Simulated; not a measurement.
# ClF: structure types compared, part 3 of 4

2 trial structures of ClF are relaxed, then compared.

DFT PBE, scalar-relativistic, plane waves, PAW. The steps go on from the part before.

## (4) Full relaxation (candidate A)

input.yaml

```yaml
crystal:
  lattice:
    - [3.1651916124, 0.0, 0.0]
    - [0.0, 3.1651916124, 0.0]
    - [0.0, 0.0, 3.1651916124]
  atoms:
    - { symbol: Cl, position: [0.0, 0.0, 0.0], spin: 1.34 }
    - { symbol: F, position: [0.5, 0.5, 0.5], spin: 0.75 }
basis:
  ecutwfc: 420
kpoints:
  mp_grid: { grid: [18, 18, 18] }
hamiltonian:
  xc: pbe
scf:
  occupations: { method: gaussian, width: 0.1 }
output:
  forces: true
  stress: true
  eigenvalues: true
  populations: true
  write_density: true
  write_potential: true
  elf: true
  volumetric_format: npy
magnetization:
  spin_polarized: true
relax:
  adjacent_minimum: "off"
  f_tol: 0.01
  max_steps: 80
  cell: { stress_tol: 0.05 }
```

Launch:

```sh
dft run input.yaml --threads 1 --pin off --max-ram 2560MiB --backend cpu --events-out ev --progress --plain --runs-dir out
```

Standard output:

```text
Warning: RAYON_NUM_THREADS=1 ignored (pool sized by the plan → 1); use --threads N
Engine: dft, x86_64-unknown-linux-gnu
Pseudopotentials: kind: paw
Pseudopotential: Cl, paw, valence charge 7, recommended cutoff 420 eV (normal), Cl.paw
Pseudopotential: F, paw, valence charge 7, recommended cutoff 420 eV (normal), F.paw
Functional definition: PBE
  parameter kappa = 0.804
  parameter beta = 0.06672455060314922
  exchange = pbe_x(kappa = kappa, mu = beta*pi^2/3)
  correlation = pbe_c(beta = beta)
Crystal: 2 atoms, lattice volume = 31.710 Å³
Basis set: ecut = 420 eV, 619 PW (Γ), exchange–correlation on 48×48×48 points (8 copies of the dense FFT grid, shifted against one another)
Bands: 13, of which v1, the nominal top of the filled ones, is band 7 counted from 1 (6 counted from 0)
Symmetry: 48 space group operations
Space group: Pm-3m (ITA 221), of the structure as read, at distance tolerance 3.2e-5 Å
Magnetic group: BNS 221.92 (UNI 1594), of the structure as read, at distance tolerance 3.2e-5 Å
k-points: 220 of 5832
Non-local potential: Cl, projectors of the file, l = 0: 2, l = 1: 2, l = 2: 2
Non-local potential: F, projectors of the file, l = 0: 2, l = 1: 2, l = 2: 1
PAW form: soft (Blöchl's): semilocal exchange-correlation on the pseudo side does not see the compensation charge
PAW one-centre angular grid: Cl, 110 points (default); XC on 64 Gauss nodes
PAW one-centre angular grid: F, 110 points (default); XC on 64 Gauss nodes
Starting moments: Σ|m| = 2.09 μB on 2 of 2 sites
Initial wavefunctions: pseudopotential atomic-orbital guess
Functional: x = pbe(κ = 0.804, μ = 0.2195149727645171), c = pbe(β = 0.06672455060314922)
SCF iter   1: F=—  HF=-1884.008733 eV  |F-HF|=—  |Δ(HF+E_count)|=         —  Δρ=4.31e-2 (↑1.25e-2 ↓4.31e-2)  dr2=8.07e-1  dr2_m=8.24e-2  M=2.000 μB ∫|m|=2.001 μB  β_m=0.30  ethr=3.10e-3  ⟨swp⟩=7.7  Hψ=35472  notcnv=0
preconditioner: auto → none  [metal: Δε(μ)=0.007 eV  Ē_g=17.955 eV  σ=0.100 eV  W_gap=0.04  n_scr=6 (ndim 8)  ℏωp=24.7 eV  f_vac=0.000  D(μ)=1.44/eV (n_scr^D=18)  sad-step TF]
SCF iter   2: F=—  HF=-1883.935411 eV  |F-HF|=—  |Δ(HF+E_count)|=   7.33e-2  Δρ=1.40e-2 (↑6.92e-3 ↓1.40e-2)  dr2=5.83e-2  dr2_m=2.52e-2  M=2.000 μB ∫|m|=2.004 μB  β_m=0.30  ethr=3.10e-3  ⟨swp⟩=2.1  Hψ=11228  notcnv=0  defer=348
SCF iter   3: F=—  HF=-1883.944577 eV  |F-HF|=—  |Δ(HF+E_count)|=   9.17e-3  Δρ=5.87e-3 (↑4.88e-3 ↓5.87e-3)  dr2=4.77e-3  dr2_m=7.33e-3  M=2.000 μB ∫|m|=2.005 μB  β_m=0.30  ethr=4.16e-4  ⟨swp⟩=1.8  Hψ=5913  notcnv=0  defer=510
SCF iter   4: F=—  HF=-1883.957323 eV  |F-HF|=—  |Δ(HF+E_count)|=   1.27e-2  Δρ=7.74e-3 (↑4.02e-3 ↓7.74e-3)  dr2=3.13e-2  dr2_m=5.35e-3  M=2.000 μB ∫|m|=2.006 μB  β_m=1.00  ethr=3.40e-5  ⟨swp⟩=2.1  Hψ=8696  notcnv=0  defer=514
SCF iter   5: F=—  HF=-1883.956149 eV  |F-HF|=—  |Δ(HF+E_count)|=   1.17e-3  Δρ=3.13e-3 (↑2.72e-3 ↓3.13e-3)  dr2=1.21e-4  dr2_m=2.45e-3  M=2.000 μB ∫|m|=2.010 μB  β_m=0.30  ethr=3.40e-5  ⟨swp⟩=2.0  Hψ=8912  notcnv=0  defer=519
SCF iter   6: F=—  HF=-1883.958049 eV  |F-HF|=—  |Δ(HF+E_count)|=   1.90e-3  Δρ=2.10e-3 (↑2.10e-3 ↓1.67e-3)  dr2=8.42e-5  dr2_m=1.03e-3  M=2.000 μB ∫|m|=2.011 μB  β_m=0.30  ethr=8.63e-7  ⟨swp⟩=2.1  Hψ=8868  notcnv=0  defer=519
SCF iter   7: F=—  HF=-1883.958986 eV  |F-HF|=—  |Δ(HF+E_count)|=   9.36e-4  Δρ=1.88e-3 (↑1.47e-3 ↓1.88e-3)  dr2=7.93e-5  dr2_m=8.17e-4  M=2.000 μB ∫|m|=2.011 μB  β_m=0.30  ethr=6.01e-7  ⟨swp⟩=2.2  Hψ=7845  notcnv=0  defer=520
SCF iter   8: F=—  HF=-1883.959486 eV  |F-HF|=—  |Δ(HF+E_count)|=   5.00e-4  Δρ=1.28e-3 (↑1.07e-3 ↓1.28e-3)  dr2=2.25e-5  dr2_m=4.03e-4  M=2.000 μB ∫|m|=2.011 μB  β_m=0.30  ethr=5.66e-7  ⟨swp⟩=2.3  Hψ=7829  notcnv=0  defer=520
SCF iter   9: F=—  HF=-1883.959740 eV  |F-HF|=—  |Δ(HF+E_count)|=   2.53e-4  Δρ=8.07e-4 (↑8.07e-4 ↓7.65e-4)  dr2=6.95e-7  dr2_m=1.79e-4  M=2.000 μB ∫|m|=2.011 μB  β_m=0.30  ethr=1.61e-7  ⟨swp⟩=2.2  Hψ=7887  notcnv=0  defer=520
Mixer restart at iter 9: flushing history
spin-set hold released at iteration 9 (site moments contracting): the magnetisation degrees of freedom join the quasi-Newton model from the next iteration; the mixer history was flushed
SCF iter  10: F=—  HF=-1883.959870 eV  |F-HF|=—  |Δ(HF+E_count)|=   1.31e-4  Δρ=7.84e-4 (↑5.63e-4 ↓7.84e-4)  dr2=2.32e-5  dr2_m=1.31e-4  M=2.000 μB ∫|m|=2.011 μB  β_m=0.65  ethr=4.97e-9  ⟨swp⟩=2.0  Hψ=8368  notcnv=0  defer=520
SCF iter  11: F=—  HF=-1883.960064 eV  |F-HF|=—  |Δ(HF+E_count)|=   1.94e-4  Δρ=9.17e-4 (↑4.00e-4 ↓9.17e-4)  dr2=5.70e-4  dr2_m=2.13e-5  M=2.000 μB ∫|m|=2.011 μB  β_m=0.38  ethr=4.97e-9  ⟨swp⟩=3.2  Hψ=10403  notcnv=0  defer=520  recentre
SCF iter  12: F=—  HF=-1883.960001 eV  |F-HF|=—  |Δ(HF+E_count)|=   6.30e-5  Δρ=1.45e-4 (↑1.45e-4 ↓1.45e-4)  dr2=2.24e-7  dr2_m=6.08e-6  M=2.000 μB ∫|m|=2.011 μB  β_m=0.59  ethr=4.97e-9  ⟨swp⟩=3.1  Hψ=9647  notcnv=0  defer=520
SCF iter  13: F=—  HF=-1883.960006 eV  |F-HF|=—  |Δ(HF+E_count)|=   4.90e-6  Δρ=1.32e-5 (↑7.67e-6 ↓1.32e-5)  dr2=5.97e-8  dr2_m=2.57e-8  M=2.000 μB ∫|m|=2.011 μB  β_m=0.78  ethr=7.14e-10  ⟨swp⟩=11.7  Hψ=39056  notcnv=0
iter 14 did not close the SCF: its close was put off until two iterations running show no level that it waits for move by more than its bar (scf_convergence_deferred on its scf_iter line)
SCF iter  14: F=-1883.960006 eV  HF=-1883.960006 eV  |F-HF|=2.10e-10  |Δ(HF+E_count)|=   2.96e-8  Δρ=2.25e-6 (↑9.83e-7 ↓2.25e-6)  dr2=8.15e-10  dr2_m=7.28e-10  M=2.000 μB ∫|m|=2.011 μB  β_m=0.87  ethr=4.26e-10  ⟨swp⟩=6.0  Hψ=22606  notcnv=0
SCF iter  15: F=-1883.960006 eV  HF=-1883.960006 eV  |F-HF|=3.18e-11  |Δ(HF+E_count)|=  4.45e-10  Δρ=4.10e-7 (↑1.16e-7 ↓4.10e-7)  dr2=4.14e-11  dr2_m=1.11e-11  M=2.000 μB ∫|m|=2.011 μB  ethr=5.82e-12  ⟨swp⟩=3.9  Hψ=23443  notcnv=0
SCF 1 converged in 15 iterations: F = -1883.960006 eV  dr2 = 4.14e-11
relax step   1: F+E_penalty+E_count = -1883.96000642 eV  Δ(F+E_penalty+E_count) = +0.000e0 eV  max|allowed force component| = 1.474e-29 eV/Å  Δτ_max = 0.0000 Å  P = +0.110 GPa  Ω = 31.710 Å³  (15 SCF iters, dr2 threshold 1.00e-7 eV, accepted)
Crystal: 2 atoms, lattice volume = 31.799 Å³
Initial density: handed on by an earlier stage of this run
Starting moments: Σ|m| = 2.09 μB on 2 of 2 sites; this step starts from the density that it was given
Initial wavefunctions: those handed on with the density
iter 1 solved again at ethr=1.24e-8 eV; its pass at ethr=3.10e-3 eV (dr2=1.73e-6 eV) is discarded
SCF iter   1: F=—  HF=-1883.959801 eV  |F-HF|=—  |Δ(HF+E_count)|=         —  Δρ=6.71e-5 (↑6.71e-5 ↓3.15e-5)  dr2=1.22e-6  dr2_m=4.42e-7  M=2.000 μB ∫|m|=2.012 μB  β_m=0.30  ethr=1.24e-8  ⟨swp⟩=2.0  Hψ=37142  notcnv=0
preconditioner: auto → none  [metal: Δε(μ)=0.003 eV  Ē_g=18.109 eV  σ=0.100 eV  W_gap=0.01  n_scr=6 (ndim 8)  ℏωp=24.6 eV  f_vac=0.000  D(μ)=1.42/eV (n_scr^D=18)]
SCF iter   2: F=—  HF=-1883.959801 eV  |F-HF|=—  |Δ(HF+E_count)|=   1.98e-7  Δρ=5.45e-5 (↑4.33e-5 ↓5.45e-5)  dr2=6.95e-7  dr2_m=4.31e-7  M=2.000 μB ∫|m|=2.012 μB  β_m=0.40  ethr=8.69e-9  ⟨swp⟩=1.5  Hψ=6631  notcnv=0
SCF iter   3: F=—  HF=-1883.959802 eV  |F-HF|=—  |Δ(HF+E_count)|=   4.01e-7  Δρ=4.48e-5 (↑2.73e-5 ↓4.48e-5)  dr2=1.33e-6  dr2_m=1.31e-7  M=2.000 μB ∫|m|=2.012 μB  β_m=0.33  ethr=4.97e-9  ⟨swp⟩=2.0  Hψ=8525  notcnv=0
SCF iter   4: F=—  HF=-1883.959802 eV  |F-HF|=—  |Δ(HF+E_count)|=   3.28e-8  Δρ=1.86e-5 (↑1.03e-5 ↓1.86e-5)  dr2=5.83e-8  dr2_m=5.63e-8  M=2.000 μB ∫|m|=2.012 μB  β_m=0.54  ethr=4.97e-9  ⟨swp⟩=1.1  Hψ=5975  notcnv=0
SCF iter   5: F=-1883.959802 eV  HF=-1883.959802 eV  |F-HF|=5.13e-10  |Δ(HF+E_count)|=   6.24e-8  Δρ=1.52e-6 (↑1.26e-6 ↓1.52e-6)  dr2=2.14e-10  dr2_m=5.06e-10  M=2.000 μB ∫|m|=2.012 μB  ethr=2.18e-10  ⟨swp⟩=6.3  Hψ=22746  notcnv=0
SCF 2 converged in 5 iterations: F = -1883.959802 eV  dr2 = 2.14e-10
relax step   2: F+E_penalty+E_count = -1883.95980175 eV  Δ(F+E_penalty+E_count) = +2.047e-4 eV  max|allowed force component| = 1.012e-29 eV/Å  Δτ_max = 0.0000 Å  P = -0.015 GPa  Ω = 31.799 Å³  energy of the carried Pulay correction = -2.310e-4 eV  (5 SCF iters, dr2 threshold 3.05e-8 eV, accepted)
Initial wavefunctions: pseudopotential atomic-orbital guess (no wavefunctions were taken with the density)
iter 1 solved again at ethr=1.67e-7 eV; its pass at ethr=3.10e-3 eV (dr2=2.33e-5 eV) is discarded
SCF iter   1: F=—  HF=-1883.960033 eV  |F-HF|=—  |Δ(HF+E_count)|=         —  Δρ=1.44e-5 (↑1.44e-5 ↓1.10e-5)  dr2=3.37e-8  dr2_m=1.39e-9  M=2.000 μB ∫|m|=2.012 μB  β_m=0.30  ethr=1.67e-7  ⟨swp⟩=3.1  Hψ=51925  notcnv=0
preconditioner: auto → none  [metal: Δε(μ)=0.002 eV  Ē_g=18.109 eV  σ=0.100 eV  W_gap=0.01  n_scr=6 (ndim 8)  ℏωp=24.6 eV  f_vac=0.000  D(μ)=1.42/eV (n_scr^D=18)]
SCF iter   2: F=—  HF=-1883.960032 eV  |F-HF|=—  |Δ(HF+E_count)|=   8.63e-7  Δρ=9.41e-6 (↑8.56e-6 ↓9.41e-6)  dr2=3.93e-8  dr2_m=6.34e-9  M=2.000 μB ∫|m|=2.012 μB  β_m=0.33  ethr=2.41e-10  ⟨swp⟩=2.1  Hψ=8551  notcnv=0
SCF iter   3: F=—  HF=-1883.960032 eV  |F-HF|=—  |Δ(HF+E_count)|=   4.99e-9  Δρ=9.16e-6 (↑6.88e-6 ↓9.16e-6)  dr2=3.30e-8  dr2_m=2.24e-9  M=2.000 μB ∫|m|=2.012 μB  β_m=0.29  ethr=2.41e-10  ⟨swp⟩=1.4  Hψ=6209  notcnv=0
SCF iter   4: F=—  HF=-1883.960032 eV  |F-HF|=—  |Δ(HF+E_count)|=  9.29e-10  Δρ=1.41e-6 (↑1.41e-6 ↓8.06e-7)  dr2=5.61e-10  dr2_m=4.70e-11  M=2.000 μB ∫|m|=2.012 μB  β_m=0.57  ethr=2.36e-10  ⟨swp⟩=2.0  Hψ=8616  notcnv=0
SCF iter   5: F=—  HF=-1883.960032 eV  |F-HF|=—  |Δ(HF+E_count)|=  2.82e-10  Δρ=2.83e-7 (↑2.29e-7 ↓2.83e-7)  dr2=6.90e-11  dr2_m=2.39e-12  M=2.000 μB ∫|m|=2.012 μB  β_m=0.45  ethr=4.00e-12  ⟨swp⟩=2.0  Hψ=8358  notcnv=0
SCF iter   6: F=-1883.960032 eV  HF=-1883.960032 eV  |F-HF|=4.55e-13  |Δ(HF+E_count)|=  2.32e-11  Δρ=1.42e-7 (↑1.07e-7 ↓1.42e-7)  dr2=7.76e-12  dr2_m=2.23e-12  M=2.000 μB ∫|m|=2.012 μB  ethr=1.00e-12  ⟨swp⟩=4.8  Hψ=17487  notcnv=0
SCF 3 converged in 6 iterations: F = -1883.960032 eV  dr2 = 7.76e-12
relax step   3: F+E_penalty+E_count = -1883.96003207 eV  Δ(F+E_penalty+E_count) = -2.303e-4 eV  max|allowed force component| = 1.295e-29 eV/Å  Δτ_max = 0.0000 Å  P = -0.000 GPa  Ω = 31.799 Å³  stress off target by 2.36e-4 GPa  SCF on the basis re-selected at this cell (its energy is not comparable with the rows above)  (6 SCF iters)
basis re-selected at this cell: Δ(F+E_penalty+E_count) = -2.303e-4 eV, ΔP = +0.015 GPa vs the last step (what re-selecting the basis moved, of the pressure what is left beyond the Pulay correction that the steps carried, after the strain that the cell walked since its last selection, with what the two solves' SCF thresholds leave and, on support functions, any second-order correction that the steps lacked; it is no measure of the basis error at this ecutwfc). This SCF's stress stands 2.36e-4 GPa from its target on what of the cell is left free (relax.cell.stress_tol is 5.00e-2 GPa) and its largest allowed force component is 1.30e-29 eV/Å (relax.f_tol is 1.00e-2 eV/Å): within both
SCF converged after 6 iterations
Magnetization: 2.0000 μB (8.0000 up, 6.0000 down)
Absolute magnetization: 2.0115 μB (∫|ρ↑−ρ↓|, with the PAW one-centre terms)
Spin contamination: 0.0029 ħ² per cell (⟨S²⟩ above its minimum at these occupations)
Per-site moments (μB) at R_I (Å): [(1.220993461417363, 1.1317767268240293), (0.6755567766624918, 1.1317767268240293)]
Free energy (F): -1883.960032 eV
Harris-Foulkes:  -1883.960032 eV  (|F-HF|=4.55e-13)
Internal energy: -1883.952941 eV  (E = F + TS)
E sigma→0 (E₀):  -1883.956487 eV
Entropy (-TS):   -0.007091 eV (-3.545 meV/atom)
Fermi energy:    1.931016 eV
--- Per-component energies (eV) ---
  E_band       = -61.753010
  E_kinetic    = 359.201858
  E_local      = -744.981445  (includes V_loc(G=0)·N_el)
  E_nonlocal   = 102.738342
  E_hartree    = 250.610446
  E_xc         = -183.072787
  E_vxc        = -219.151402  (∫ρ·V_xc dr)
  E_paw        = -857.954081  (= ΣΔE_a)
  E_vpaw       = -60.783306  (= ΣTr[D̂ρ^β])
  E_aug_tail   = 0.002117  (compensation charges beyond the density's cutoff)
  E_ewald      = -810.497390
  E_smearing   = -0.007091  (= −TS)
  E_closure    = -0.000000  (closes the sum)
  Σ components = -1883.960032   (vs F -1883.960032, Δ=0.00e0)
--- Forces (eV/Å), atoms counted from 1 ---
  atom   1  Cl     0.00000000    -0.00000000     0.00000000
  atom   2  F      0.00000000     0.00000000     0.00000000
  max |Σ_I F_I| component: 2.46e-29 eV/Å
--- Stress (GPa, compression-positive) ---
       -0.000236      -0.000000       0.000000
       -0.000000      -0.000236       0.000000
        0.000000       0.000000      -0.000236
  P = ⅓ Tr σ = -0.0002 GPa (-0.002 kbar)
--- Band table (eV; the first three rows and the last of 440) ---
  k-point 0 ↑: bands = ["-19.3678", "-13.0515", "-0.9768", "-0.9768", "-0.9768", "1.6644", "1.6644", "1.6644", "11.8676", "11.8676", "12.5151", "19.0344", "19.0344"]
  k-point 1 ↑: bands = ["-19.3626", "-13.0479", "-0.9997", "-0.9600", "-0.9600", "1.5794", "1.6500", "1.6500", "11.8980", "11.9854", "12.6153", "18.9397", "18.9397"]
  k-point 2 ↑: bands = ["-19.3477", "-13.0378", "-1.0643", "-0.9104", "-0.9104", "1.3444", "1.6071", "1.6071", "11.9876", "12.2676", "12.9587", "18.6835", "18.6835"]
  k-point 219 ↓: bands = ["-17.8137", "-10.4331", "0.1720", "0.1720", "0.1720", "0.2712", "0.2712", "0.2712", "14.6131", "14.6131", "14.6131", "22.9503", "22.9503"]
--- Relaxed structure (2 steps of the walk, 2 accepted, 1 SCFs on fresh bases) ---
  F+E_penalty+E_count = -1883.96003207 eV   max|allowed force component| = 1.295e-29 eV/Å   (the final SCF, on the basis selected at the relaxed cell)
  cell:  # Å, volume = 31.7994 Å³
    - [3.168153201912276, 0.0, -3.209883240645393e-35]
    - [-6.419766481290786e-35, 3.168153201912276, 0.0]
    - [-1.6049416203226965e-35, 0.0, 3.168153201912276]
  atoms:
    - { symbol: Cl, position: [-2.5749133587275623e-37, 1.9807025836365862e-38, -5.026911708464872e-88] }
    - { symbol: F, position: [0.49999999999999994, 0.49999999999999994, 0.49999999999999994] }
--- Löwdin populations: 2 sites ---
  site symbol       q [e]    m [muB]
     0     Cl      6.6566     1.3315
     1      F      7.3157     0.6693
  spilling = 0.001983 (of n_electrons = 14.000000)
```

Wall time 18 s (1 thread of Intel Xeon 6975P-C (Granite Rapids), shared host); peak memory 0.48 GiB.

Step by step:

| step | E - E(step 1) (eV/cell) | largest force component (eV/Å) | pressure (GPa) | volume (Å³) |
| --- | --- | --- | --- | --- |
| 1 | 0.0000 | 0.0000 | 0.11 | 31.71 |
| 2 | 0.0002 | 0.0000 | -0.02 | 31.80 |
| 3 | 0.0000 | 0.0000 | 0.00 | 31.80 |

Step 1 is the start. Step 3 repeats the geometry before it on a plane-wave basis chosen anew for that cell, so its energy need not be comparable with the rows above.

|  | before | after | change |
| --- | --- | --- | --- |
| a (Å) | 3.165 | 3.168 | +0.1 % |
| b (Å) | 3.165 | 3.168 | +0.1 % |
| c (Å) | 3.165 | 3.168 | +0.1 % |
| volume (Å³/atom) | 15.86 | 15.90 | +0.3 % |
| shortest distance (Å) | 2.741 | 2.744 | +0.1 % |
| space group (0.01 Å) | Pm-3m | Pm-3m | same |

Forces and stress were held to the start's 48 operations: a distortion of lower symmetry was not tested.

Site by site:

| atom | moment in the atom's sphere (μB) | Löwdin electrons |
| --- | --- | --- |
| Cl1 | 1.22 | 6.66 |
| F2 | 0.68 | 7.32 |

Density in a lattice plane of the grid's cell (edges 3.17 and 3.17 Å, at 0.000 of the third edge), which holds Cl.

Ten even steps from '0' (-0.23 e/Å³) to '9' (1.71 e/Å³):
```
246998643211111234689964
678997532211111223579987
999976432111111123467999
988754322111111122345788
665443221111111112234456
443322211111111111222334
222221111111111111112222
222111111111111111111122
111111111111111111111111
111111111111111111111111
111111111111111111111111
222111111111111111111122
222221111111111111112222
443322211111111111222334
665443221111111112234456
988754322111111122345788
999976432111111123467999
678997532211111223579987
246998643211111234689964
025998643211111234689952
```
Columns run along the first of these edges and rows up along the second, over one cell in 24 and 20 even steps from the bottom left corner. Atoms in the plane (fractional): Cl at (1.00, 1.00).

ELF in the same plane.

Values, 12 rows by 12 columns:
```
0.52 0.69 0.85 0.87 0.70 0.27 0.05 0.27 0.70 0.87 0.85 0.69
0.81 0.85 0.87 0.83 0.58 0.18 0.04 0.18 0.58 0.83 0.87 0.85
0.87 0.87 0.83 0.70 0.35 0.08 0.03 0.08 0.35 0.70 0.83 0.87
0.74 0.70 0.58 0.35 0.12 0.03 0.02 0.03 0.12 0.35 0.58 0.70
0.30 0.27 0.18 0.08 0.03 0.01 0.01 0.01 0.03 0.08 0.18 0.27
0.05 0.05 0.04 0.03 0.02 0.01 0.01 0.01 0.02 0.03 0.04 0.05
0.30 0.27 0.18 0.08 0.03 0.01 0.01 0.01 0.03 0.08 0.18 0.27
0.74 0.70 0.58 0.35 0.12 0.03 0.02 0.03 0.12 0.35 0.58 0.70
0.87 0.87 0.83 0.70 0.35 0.08 0.03 0.08 0.35 0.70 0.83 0.87
0.81 0.85 0.87 0.83 0.58 0.18 0.04 0.18 0.58 0.83 0.87 0.85
0.52 0.69 0.85 0.87 0.70 0.27 0.05 0.27 0.70 0.87 0.85 0.69
0.24 0.52 0.81 0.87 0.74 0.30 0.05 0.30 0.74 0.87 0.81 0.52
```
Columns run along the first of these edges and rows up along the second, over one cell in 12 and 12 even steps from the bottom left corner. Atoms in the plane (fractional): Cl at (1.00, 1.00).

Both are smooth fields of the valence electrons: close to the nuclei they are not physical.

Spin density (up less down) in a lattice plane of the grid's cell (edges 3.17 and 3.17 Å, at 0.000 of the third edge), which holds Cl.

Ten even steps from ' ' (-0.03 e/Å³) to '@' (0.38 e/Å³):
```
--++##@@@@%%++==::....      ....::==++%%@@@@##++
##%%@@@@%%##++--::....      ....::--++##%%@@@@%%
@@@@@@@@##++==::......      ......::==++##@@@@@@
@@%%%%##++==--::....          ....::--==++##%%%%
****++==--::::....              ....::::--==++**
--------::......                  ......::------
::::::........                      ........::::
..........                              ........
....                                          ..
                                                
....                                          ..
..........                              ........
::::::........                      ........::::
--------::......                  ......::------
****++==--::::....              ....::::--==++**
@@%%%%##++==--::....          ....::--==++##%%%%
@@@@@@@@##++==::......      ......::==++##@@@@@@
##%%@@@@%%##++--::....      ....::--++##%%@@@@%%
--++##@@@@%%++==::....      ....::==++%%@@@@##++
  ::++@@@@%%**==::......  ......::==**%%@@@@++::
```
Columns run along the first of these edges and rows up along the second, over one cell in 24 and 20 even steps from the bottom left corner. Atoms in the plane (fractional): Cl at (1.00, 1.00).

Maxima of ELF outside the ion cores: 0.88 in the shell around Cl, 0.7 Å from Cl; 0.81 in the shell around F, 0.6 Å from F.

## (5) Candidate B: tenorite type (C2/c, No. 15)

Symmetry: C2/c, No. 15, monoclinic system. The conventional cell has a = 5.733 Å, b = 4.190 Å, c = 6.278 Å, α = 90.00°, β = 99.54°, γ = 90.00°. Cl (site symmetry -1) is surrounded by 4 F at 2.39 to 2.40 Å. F (site symmetry 2) is surrounded by 4 Cl at 2.39 to 2.40 Å.

```
Cl F
1.0
     2.86671   -2.09484    0.00000
     2.86671    2.09484    0.00000
    -1.04054    0.00000    6.19144
Cl F
2 2
Direct
  0.00000 0.50000 0.00000
  0.50000 0.00000 0.50000
  0.58160 0.41840 0.25000
  0.41840 0.58160 0.75000
```

## (6) Quick check of gap, pressure and forces (candidate B)

input.yaml

```yaml
crystal:
  lattice:
    - [2.8667053154, -2.0948364781, 0.0]
    - [2.8667053154, 2.0948364781, 0.0]
    - [-1.0405386849, 0.0, 6.1914395943]
  atoms:
    - { symbol: Cl, position: [0.0, 0.5, 0.0] }
    - { symbol: Cl, position: [0.5, 0.0, 0.5] }
    - { symbol: F, position: [0.5816, 0.4184, 0.25] }
    - { symbol: F, position: [0.4184, 0.5816, 0.75] }
basis:
  ecutwfc: 420
kpoints:
  mp_grid: { grid: [6, 6, 4] }
hamiltonian:
  xc: pbe
scf:
  occupations: { method: gaussian, width: 0.1 }
  lower_state_search: "off"
output:
  forces: true
  stress: true
  eigenvalues: true
```

Launch:

```sh
dft run input.yaml --threads 1 --pin off --max-ram 2560MiB --backend cpu --events-out ev --progress --plain --runs-dir out
```

Standard output, cut to the lines that bear on the results:

```text
Warning: RAYON_NUM_THREADS=1 ignored (pool sized by the plan → 1); use --threads N
[...]
Pseudopotentials: kind: paw
Pseudopotential: Cl, paw, valence charge 7, recommended cutoff 420 eV (normal), Cl.paw
Pseudopotential: F, paw, valence charge 7, recommended cutoff 420 eV (normal), F.paw
Functional definition: PBE
[...]
Crystal: 4 atoms, lattice volume = 74.363 Å³
[...]
  atom   4  F     -0.00000000    -0.07375194     0.00000000
[...]
--- Stress (GPa, compression-positive) ---
       -2.060825       0.000000       2.683518
        0.000000      -0.231772       0.000000
        2.683519       0.000000      -2.456268
  P = ⅓ Tr σ = -1.5830 GPa (-15.830 kbar)
--- Band table (eV; the first three rows and the last of 47) ---
  k-point 0: bands = ["-21.0101", "-20.8086", "-13.2614", "-12.9392", "-3.1165", "-2.8861", "-2.7347", "-2.1530", "-2.0755", "-1.9142", "-1.1604", "0.1042", "0.1226", "0.7854", "0.8645", "1.1707", "9.0952", "10.2591"]
[...]
```

Run time: 1.7 s. Hardware: 1 thread of Intel Xeon 6975P-C (Granite Rapids), shared host; peak memory 0.39 GiB.

The probe gives pressure -1.6 GPa, largest force 0.07 eV/Å, gap on this mesh none (metal). By this gap the next run takes a mesh of 14×14×8.

(Continued in part 4 of 4.)
